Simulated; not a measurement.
Molecular dynamics of SnH4N2F2

Input:

```yaml
crystal:
  lattice:
    - [-1.392234, 3.313147, 4.94872]
    - [-1.392234, -3.313147, 4.94872]
    - [12.297354, 0.0, -4.94872]
  atoms:
    - { symbol: Sn, position: [-0.05794192, -0.01972183, -0.00451508] }
    - { symbol: H, position: [0.59232717, 0.39945581, 0.61903657] }
    - { symbol: H, position: [0.48389273, 0.45895139, 0.39421832] }
    - { symbol: H, position: [0.60058224, 0.42329898, 0.71221532] }
    - { symbol: H, position: [0.49092389, 0.50450995, 0.28852281] }
    - { symbol: "N", position: [0.49337383, 0.29697567, 0.61388984] }
    - { symbol: "N", position: [0.59556058, 0.53098835, 0.38936845] }
    - { symbol: F, position: [0.61399961, 0.40757977, 0.86248932] }
    - { symbol: F, position: [0.44649798, 0.43923374, 0.12401967] }
    - { symbol: Sn, position: [0.51183164, 0.5052372, 0.01269663] }
    - { symbol: H, position: [-0.03871537, 0.05662231, 0.62090031] }
    - { symbol: H, position: [1.02993646, 0.8448031, 0.37351966] }
    - { symbol: H, position: [0.94732048, 0.85466403, 0.670906] }
    - { symbol: H, position: [-0.0108898, 0.00223735, 0.28081675] }
    - { symbol: "N", position: [0.93671812, 0.84070303, 0.58297399] }
    - { symbol: "N", position: [0.09559413, -0.03581557, 0.36249436] }
    - { symbol: F, position: [0.04738378, 0.14735749, 0.91756749] }
    - { symbol: F, position: [0.88824695, 1.04759725, 0.16478065] }
    - { symbol: Sn, position: [0.5315772, -0.05108448, 0.49342915] }
    - { symbol: H, position: [0.01877714, 0.36171997, 0.04161866] }
    - { symbol: H, position: [1.15969824, 0.49808163, 1.00341371] }
    - { symbol: H, position: [1.18902852, 0.37160845, 0.18219585] }
    - { symbol: H, position: [-0.00029551, 0.39038648, 0.84586738] }
    - { symbol: "N", position: [0.97834853, 0.40856508, 0.11659319] }
    - { symbol: "N", position: [0.08014741, 0.5577549, 0.9253642] }
    - { symbol: F, position: [-0.00755799, 0.5056772, 0.39361545] }
    - { symbol: F, position: [0.94300004, 0.36943828, 0.63116584] }
    - { symbol: Sn, position: [0.06112565, 0.32654633, 0.49939271] }
    - { symbol: H, position: [0.54728912, -0.00384895, 0.08171974] }
    - { symbol: H, position: [0.41638999, 1.0479815, 0.90111371] }
    - { symbol: H, position: [0.47314701, 0.98178071, 0.18816678] }
    - { symbol: H, position: [0.47878507, -0.00228687, 0.78059421] }
    - { symbol: "N", position: [0.48218412, 0.90470549, 0.09942691] }
    - { symbol: "N", position: [0.5526829, 0.09004801, 0.89783415] }
    - { symbol: F, position: [0.5751837, 0.09792273, 0.37807961] }
    - { symbol: F, position: [0.43948746, 0.96803681, 0.65357446] }
basis:
  ecutwfc: 420.0
kpoints:
  mp_grid: { grid: [3, 3, 2] }
hamiltonian:
  xc: pbesol
scf:
  occupations: { method: fermi_dirac, width: 0.24 }
  lower_state_search: "off"
md:
  timestep: 0.5
  n_steps: 240
  ensemble: nvt_langevin
  temperature: 2240.0
  initial_velocities: maxwell_boltzmann
  seed: 544393
  friction: 0.02
  temperature_schedule:
    - { n_steps: 180, end_temperature: 300.0 }
    - { n_steps: 60, end_temperature: 300.0 }
```

Launched with:

```bash
$ dft run input.yaml --threads 4 --pin off --max-ram 10240MiB --backend cpu --events-out ev --progress --plain --runs-dir out
```

It goes on from the last frame of an earlier run, with new velocities.

Output, in part (step lines):

```
md step     0: t =     0.00 fs  T =  2177.8 K (target 2240.0 K)  F+E_penalty+E_count = -33481.03646568 eV  E_kin = 10.133984 eV  (10 SCF iters)
md step     1: t =     0.50 fs  T =  2218.2 K (target 2234.6 K)  F+E_penalty+E_count = -33480.95218879 eV  E_kin = 10.322278 eV  (10 SCF iters)
md step     2: t =     1.00 fs  T =  2225.0 K (target 2223.8 K)  F+E_penalty+E_count = -33480.79386680 eV  E_kin = 10.353588 eV  (10 SCF iters)
md step     3: t =     1.50 fs  T =  2188.2 K (target 2213.1 K)  F+E_penalty+E_count = -33480.71831705 eV  E_kin = 10.182416 eV  (10 SCF iters)
md step     4: t =     2.00 fs  T =  2212.8 K (target 2202.3 K)  F+E_penalty+E_count = -33480.83174727 eV  E_kin = 10.296962 eV  (10 SCF iters)
md step     5: t =     2.50 fs  T =  2313.5 K (target 2191.5 K)  F+E_penalty+E_count = -33481.11467603 eV  E_kin = 10.765775 eV  (8 SCF iters)
md step     6: t =     3.00 fs  T =  2305.3 K (target 2180.7 K)  F+E_penalty+E_count = -33481.44081161 eV  E_kin = 10.727309 eV  (7 SCF iters)
md step     7: t =     3.50 fs  T =  2301.4 K (target 2169.9 K)  F+E_penalty+E_count = -33481.68464673 eV  E_kin = 10.709381 eV  (7 SCF iters)
[... lines left out ...]
```

The steps, from the saved trajectory:

```csv
time (fs),T (K),potential energy less start (eV)
0,2178,0.000
4,2361,-0.775
8,2279,-0.778
12,2202,-1.103
16,2342,-1.244
20,2146,-1.054
24,2191,-1.100
28,2493,-2.780
32,2769,-4.125
36,2415,-3.790
40,2158,-3.039
44,2164,-3.564
48,2557,-4.781
52,2308,-5.466
56,2223,-5.642
60,1812,-4.599
64,1686,-4.103
68,1534,-4.636
72,1533,-4.887
76,1671,-6.220
80,1418,-5.399
84,1331,-5.262
88,1616,-7.044
92,1321,-7.002
96,1239,-7.618
100,1390,-9.185
104,1155,-8.723
108,1224,-9.339
112,1105,-9.549
116,826,-8.903
120,933,-9.778
```

The run went to its last step. The schedule's set-point averaged 463 K over the second half and the system 1360 K, so it lags behind the ramp. A run of 0.12 ps of so small a system gives no equilibrium averages. Limits of this set-up: coarse k mesh.

Mean squared displacements from the first frame to the last, about the centre of mass: Sn 0.13 Å², H 0.48 Å², N 0.13 Å², F 0.55 Å².

Last frame:

```xyz
36
Lattice="-1.3922 3.3131 4.9487 -1.3922 -3.3131 4.9487 12.2974 0.0000 -4.9487" Properties=species:S:1:pos:R:3
Sn -0.173 -0.007 0.148
H 5.864 0.477 1.901
H 3.083 0.051 2.501
H 7.063 0.818 0.968
H 2.219 0.208 3.922
N 6.075 0.473 0.858
N 3.161 0.054 3.551
F 9.472 -0.331 1.231
F 0.291 -0.144 3.843
Sn -1.446 -0.092 4.782
H 7.553 0.565 -2.961
H 1.868 0.300 7.473
H 5.936 0.403 5.782
H 3.653 0.212 -1.010
N 4.917 0.354 5.943
N 4.571 0.341 -1.337
F 10.654 0.264 -3.541
F -1.547 0.172 8.745
Sn 5.393 1.960 -0.177
H 0.274 -2.116 2.013
H 9.440 1.055 3.090
H 0.005 1.945 6.376
H 9.183 -1.696 -1.470
N -0.864 1.517 6.061
N 10.120 -1.861 -1.252
F 3.914 -1.312 0.964
F 5.588 2.045 3.263
Sn 5.553 -1.302 -0.401
H 0.446 1.562 2.059
H 8.916 -1.383 2.814
H 0.472 -1.766 6.184
H 9.015 1.587 -1.347
N -0.511 -1.671 6.099
N 9.961 1.690 -1.213
F 3.609 2.192 0.856
F 5.914 -1.373 3.890
```

The run took 29 min on 4 threads of AMD EPYC 7B13 (Zen 3), with other jobs on the host, peak memory 1.7 GiB.
